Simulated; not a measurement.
# GaH− (doublet): one geometry, many settings at distance Ga1–H2 = 1.724 Å

What do other methods and options give for GaH− (doublet) at this geometry, and how long do they take?

Computed with an electronic-structure code, Gaussian basis. Level: the settings change from run to run.

13 further runs of the same task are left out: 11 that didn't finish, 2 set aside as unsound or not needed.

### Step 1. The geometry

The geometry derives from a PBE0/def2-TZVPD stationary point (not a proven minimum). One bond is set to the value named and the two fragments are kept rigid. No spin-orbit coupling is included. The filled d shell of Ga may be among the frozen orbitals whatever the setting's name suggests; the logs give the count.

2 atoms, charge -1, spin multiplicity 2.

Atoms are counted from 1 here; the program's logs count them from 0.

Bond lengths: Ga1–H2 1.724 Å.

### Step 2. CISD/cc-pVTZ-DK

Contents of in.yaml:

```yaml
crystal:
  periodic: [false, false, false]
  atoms:
    - {symbol: Ga, position_ang: [0.000000, 0.000000, 0.000000]}
    - {symbol: H, position_ang: [0.000000, 0.000000, 1.724400]}
basis:
  gaussian: {orbitals: cc-pVTZ-DK}
total_charge: -1
magnetization: {spin_polarized: false, initial_magnetization: 1}
correlation: {active_space: {ras: {orbitals: [2, 1, 40], electrons: 5, max_holes: 2, max_particles: 2}, fixed_orbitals: true}}
```

On the command line:

```console
dft run in.yaml --threads 1 --pin off --events-out ev --progress --plain --max-ram 2393MiB
```

Output:

```text
Functional definition: HF
  name "HF"
  cite "Fock, Z. Phys. 61, 126 (1930) doi:10.1007/BF01340294"
  parent pbe
  exchange = exact_x
  correlation = 0
358 factors; integrals over basis functions are off by at most 1.1e-3 eV
mean field evaluation 1: about -52864.0757 eV, gradient 1.0e1 eV
mean field evaluation 2: about -52864.0769 eV, gradient 1.0e1 eV
mean field evaluation 4: about -52864.5626 eV, gradient 1.1e0 eV
mean field evaluation 8: about -52864.5762 eV, gradient 1.6e-3 eV
mean field evaluation 16: about -52864.5762 eV, gradient 3.5e-4 eV
mean field -52864.57621060 eV, -1942.7373428427 hartree, gradient 2.1e-6 eV, S^2 0.750000; 3 other end points of the search recorded, 0 dependent functions left out
reference -52864.57621060 eV, -1942.7373428427 hartree; 17, 16 occupied and 40, 41 virtual orbitals, 358 factors
state -52866.96552607 eV, -1942.8251485667 hartree
Total energy: -52866.96552607 eV, -1942.8251485667 hartree
Relativity: scalar
```

It took 0.93 s on 1 thread of Arm Neoverse V2, shared host.

From the report: 5,083 determinants.

### Step 3. HF/def2-SVPD

Contents of in.yaml:

```yaml
crystal:
  periodic: [false, false, false]
  atoms:
    - {symbol: Ga, position_ang: [0.000000, 0.000000, 0.000000]}
    - {symbol: H, position_ang: [0.000000, 0.000000, 1.724400]}
basis:
  gaussian: {orbitals: def2-SVPD}
total_charge: -1
magnetization: {spin_polarized: true, initial_magnetization: 1}
hamiltonian: {xc: hf}
output: {orbitals: {seedname: orbitals}}
```

Launched as before.

Output:

```text
Functional definition: HF
  name "HF"
  cite "Fock, Z. Phys. 61, 126 (1930) doi:10.1007/BF01340294"
  parent pbe
  exchange = exact_x
  correlation = 0
440 factors; integrals over basis functions are off by at most 1.4e-3 eV
mean field evaluation 1: about -52341.3903 eV, gradient 7.8e0 eV
mean field evaluation 2: about -52341.3909 eV, gradient 7.8e0 eV
mean field evaluation 4: about -52341.8977 eV, gradient 1.2e0 eV
mean field evaluation 8: about -52341.9326 eV, gradient 1.9e-3 eV
mean field evaluation 16: about -52341.3127 eV, gradient 3.5e0 eV
mean field evaluation 32: about -52341.3070 eV, gradient 3.0e0 eV
mean field evaluation 64: about -52340.4116 eV, gradient 3.3e0 eV
mean field evaluation 96: about -52341.9326 eV, gradient 7.7e-4 eV
mean field -52341.93262779 eV, -1923.5305454352 hartree, gradient 8.8e-6 eV, S^2 0.772792; 1 other end points of the search recorded, 0 dependent functions left out
reference -52341.93262779 eV, -1923.5305454352 hartree; 17, 16 occupied and 29, 30 virtual orbitals, 440 factors
Total energy: -52341.93262779 eV, -1923.5305454352 hartree
```

Run time: 0.72 s. Hardware: 1 thread of Arm Neoverse V2, shared host.

From the report: ⟨S²⟩ of the determinant 0.773 (pure doublet: 0.75).

### Step 4. MRCISD+Q(1,2)/def2-mTZVP

Contents of in.yaml:

```yaml
crystal:
  periodic: [false, false, false]
  atoms:
    - {symbol: Ga, position_ang: [0.000000, 0.000000, 0.000000]}
    - {symbol: H, position_ang: [0.000000, 0.000000, 1.724400]}
basis:
  gaussian: {orbitals: def2-mTZVP}
total_charge: -1
magnetization: {spin_polarized: false, initial_magnetization: 1}
correlation: {method: fic_mrcisd_q, electrons: valence, active_space: {window: {electrons: 1, orbitals: 2}}}
```

Same command.

Output (excerpt; [...] marks lines left out):

```text
Functional definition: HF
  name "HF"
  cite "Fock, Z. Phys. 61, 126 (1930) doi:10.1007/BF01340294"
  parent pbe
[...]
366 factors; integrals over basis functions are off by at most 4.3e-4 eV
[...]
mean field -52348.51687996 eV, -1923.7725122394 hartree, gradient 2.6e-6 eV, S^2 0.750000; 2 other end points of the search recorded, 0 dependent functions left out
reference -52348.51687996 eV, -1923.7725122394 hartree; 17, 16 occupied and 22, 23 virtual orbitals, 366 factors
state -52348.51687996 eV, -1923.7725122394 hartree
contracted CI cycle   1: correlation 0.00000000 eV, 0.0000000000 hartree, residual 2.45e1 eV
contracted CI cycle   2: correlation -4.56419048 eV, -0.1677309063 hartree, residual 4.41e0 eV
contracted CI cycle   3: correlation -4.80741625 eV, -0.1766692885 hartree, residual 1.06e0 eV
contracted CI cycle   4: correlation -4.82812559 eV, -0.1774303428 hartree, residual 3.51e-1 eV
contracted CI cycle   5: correlation -4.83011742 eV, -0.1775035412 hartree, residual 1.14e-1 eV
contracted CI cycle   6: correlation -4.83034084 eV, -0.1775117519 hartree, residual 3.53e-2 eV
contracted CI cycle   7: correlation -4.83036022 eV, -0.1775124640 hartree, residual 1.17e-2 eV
contracted CI cycle   8: correlation -4.83036259 eV, -0.1775125512 hartree, residual 4.69e-3 eV
contracted CI cycle   9: correlation -4.83036297 eV, -0.1775125652 hartree, residual 1.72e-3 eV
state -52348.51687996 eV, -1923.7725122394 hartree; corrected -52353.73309087 eV, -1923.9642044548 hartree
WARN: 1 active orbitals are nearly empty or full. The corrections depend on them more than the energy does, and are more stable in an active space without them
Total energy: -52353.73309087 eV, -1923.9642044548 hartree
```

It took 0.69 s on 1 thread of Arm Neoverse V2, shared host.

From the report: 1 determinant; active occupations 1.00, 0.00. The report marks this result as in doubt.

### Step 5. CASSCF(3,8)/def2-mTZVP

Changes to in.yaml since step 4:

```diff
@@ -9,2 +9,3 @@
 magnetization: {spin_polarized: false, initial_magnetization: 1}
-correlation: {method: fic_mrcisd_q, electrons: valence, active_space: {window: {electrons: 1, orbitals: 2}}}
+correlation: {active_space: {window: {electrons: 3, orbitals: 8}}}
+output: {forces: true}
```

The command is unchanged.

Output (excerpt; [...] marks lines left out):

```text
Functional definition: HF
  name "HF"
  cite "Fock, Z. Phys. 61, 126 (1930) doi:10.1007/BF01340294"
  parent pbe
[...]
366 factors; integrals over basis functions are off by at most 4.3e-4 eV
[...]
mean field -52348.51687996 eV, -1923.7725122394 hartree, gradient 2.6e-6 eV, S^2 0.750000; 2 other end points of the search recorded, 0 dependent functions left out
reference -52348.51687996 eV, -1923.7725122394 hartree; 17, 16 occupied and 22, 23 virtual orbitals, 366 factors
state -52349.53619938 eV, -1923.8099715373 hartree
[...]
Total energy: -52349.53619938 eV, -1923.8099715373 hartree
Atom 0 at     0.000000     0.000000     0.000000 Å, force    -0.000000    -0.000000    -0.147985 eV/Å
Atom 1 at     0.000000     0.000000     1.724400 Å, force     0.000000     0.000000     0.147985 eV/Å
Dipole moment:     0.000000     0.000000    -0.150195 e Å
```

Wall time 2.4 s (1 thread of Arm Neoverse V2, shared host).

From the report: 224 determinants; active occupations 1.91, 0.99, 0.05, 0.01, 0.01, 0.01, 0.01, 0.00.

### Step 6. CCSD on ROHF/def2-SVPD

Contents of in.yaml:

```yaml
crystal:
  periodic: [false, false, false]
  atoms:
    - {symbol: Ga, position_ang: [0.000000, 0.000000, 0.000000]}
    - {symbol: H, position_ang: [0.000000, 0.000000, 1.724400]}
basis:
  gaussian: {orbitals: def2-SVPD}
total_charge: -1
magnetization: {spin_polarized: false, initial_magnetization: 1}
correlation: {method: ccsd, electrons: valence, diis_vectors: 1}
output: {forces: true}
```

Same command.

Output (excerpt; [...] marks lines left out):

```text
Functional definition: HF
  name "HF"
  cite "Fock, Z. Phys. 61, 126 (1930) doi:10.1007/BF01340294"
  parent pbe
[...]
440 factors; integrals over basis functions are off by at most 1.4e-3 eV
[...]
mean field -52341.83574231 eV, -1923.5269849593 hartree, gradient 4.7e-6 eV, S^2 0.750000; 17 other end points of the search recorded, 0 dependent functions left out
[...]
determinant -52341.83574231 eV, -1923.5269849593 hartree, with singles and doubles -52347.75495032 eV, -1923.7445118416 hartree
determinant -52340.72991005 eV, -1923.4863463733 hartree, with singles and doubles -52346.51418490 eV, -1923.6989145535 hartree
determinant -52339.01509058 eV, -1923.4233279203 hartree, with singles and doubles -52344.91737914 eV, -1923.6402330239 hartree
determinant -52338.74867840 eV, -1923.4135374530 hartree, with singles and doubles -52344.90263600 eV, -1923.6396912235 hartree
determinant -52338.47805774 eV, -1923.4035923272 hartree, with singles and doubles -52344.46445024 eV, -1923.6235881940 hartree
determinant -52338.41940958 eV, -1923.4014370473 hartree, with singles and doubles -52344.23391194 eV, -1923.6151160676 hartree
9 core orbitals not correlated: weight in the atoms' cores, before any rotation towards them, 1.000 or more for the frozen orbitals, at most 0.000 for the correlated occupied ones
reference -52341.83574231 eV, -1923.5269849593 hartree; 8, 7 occupied and 29, 30 virtual orbitals, 440 factors
second order -5.69361193 eV of doubles, -0.05167950 eV of singles
cycle   1  -5.91898281 eV  change    2.3e-4 eV  update   5.7e-4
[...]
cycle  13  -5.91890826 eV  change   -8.1e-7 eV  update   6.1e-7
[...]
Total energy: -52347.75465057 eV, -1923.7445008260 hartree
Atom 0 at     0.000000     0.000000     0.000000 Å, force    -0.000000     0.000000     0.105562 eV/Å
Atom 1 at     0.000000     0.000000     1.724400 Å, force     0.000000    -0.000000    -0.105562 eV/Å
Dipole moment:     0.000000    -0.000000    -0.105623 e Å
```

Run time: 6 s. Hardware: 1 thread of Arm Neoverse V2, shared host.

From the report: correlation -5.9189 eV; T1 0.017; largest double amplitude 0.08.

### Step 7. CCSDT(Q) on ROHF/cc-pVTZ

Contents of in.yaml:

```yaml
crystal:
  periodic: [false, false, false]
  atoms:
    - {symbol: Ga, position_ang: [0.000000, 0.000000, 0.000000]}
    - {symbol: H, position_ang: [0.000000, 0.000000, 1.724400]}
basis:
  gaussian: {orbitals: cc-pVTZ}
total_charge: -1
magnetization: {spin_polarized: false, initial_magnetization: 1}
correlation: {method: ccsdt_q, electrons: outside_noble_gas}
output: {forces: true}
```

The command is unchanged.

Output (excerpt; [...] marks lines left out):

```text
Functional definition: HF
  name "HF"
  cite "Fock, Z. Phys. 61, 126 (1930) doi:10.1007/BF01340294"
  parent pbe
[...]
622 factors; integrals over basis functions are off by at most 1.8e-7 eV
[...]
mean field -52349.71659357 eV, -1923.8166009012 hartree, gradient 1.4e-6 eV, S^2 0.750000; 4 other end points of the search recorded, 0 dependent functions left out
[...]
determinant -52349.71659357 eV, -1923.8166009012 hartree, with singles and doubles -52352.25510482 eV, -1923.9098894690 hartree
determinant -52346.76153831 eV, -1923.7080046236 hartree, with singles and doubles -52349.46935506 eV, -1923.8075150538 hartree
determinant -52346.36022786 eV, -1923.6932567364 hartree, with singles and doubles -52348.98594360 eV, -1923.7897500103 hartree
14 core orbitals not correlated: weight in the atoms' cores, before any rotation towards them, 0.999 or more for the frozen orbitals, at most 0.001 for the correlated occupied ones
reference -52349.71659357 eV, -1923.8166009012 hartree; 3, 2 occupied and 40, 41 virtual orbitals, 622 factors
second order -1.90073854 eV of doubles, -0.04581980 eV of singles
cycle   1  -2.30513045 eV  change   -3.6e-1 eV  update   6.5e-2
[...]
cycle  14  -2.55546499 eV  change   -3.0e-8 eV  update   3.3e-7
perturbative correction -0.00190021 eV, -0.0000698314 hartree
[...]
Total energy: -52352.27395876 eV, -1923.9105823387 hartree
Atom 0 at     0.000000     0.000000     0.000000 Å, force    -0.000000    -0.000000    -0.094083 eV/Å
Atom 1 at     0.000000     0.000000     1.724400 Å, force    -0.000000    -0.000000     0.094083 eV/Å
Dipole moment:     0.000000    -0.000000    -0.047713 e Å
```

Run time: 38 s. Hardware: 1 thread of Arm Neoverse V2, shared host; peak memory 1 GiB.

From the report: correlation -2.5574 eV; T1 0.022; largest double amplitude 0.08.

### Step 8. All runs side by side

 † marks a result that the program doubts.

```
                     level         correlated  functions  energy (eV)    time
           CISD/cc-pVTZ-DK  outside noble gas         57  -52866.9655  0.93 s
              HF/def2-SVPD                            46  -52341.9326  0.72 s
MRCISD+Q(1,2)/def2-mTZVP †            valence         39  -52353.7331  0.69 s
    CASSCF(3,8)/def2-mTZVP                            39  -52349.5362   2.4 s
    CCSD on ROHF/def2-SVPD            valence         46  -52347.7547     6 s
  CCSDT(Q) on ROHF/cc-pVTZ  outside noble gas         57  -52352.2740    38 s
```

### Step 9. Outcome

| quantity | value |
| --- | --- |
| runs | 6 |
| quickest | MRCISD+Q(1,2)/def2-mTZVP †, 0.69 s |
| slowest | CCSDT(Q) on ROHF/cc-pVTZ, 38 s |

Total energies in different bases, with other cores or another treatment of relativity can't be set against each other. CCSDT(Q) on ROHF/cc-pVTZ took 54 times as long as MRCISD+Q(1,2)/def2-mTZVP †; the jobs differ in more than the method.
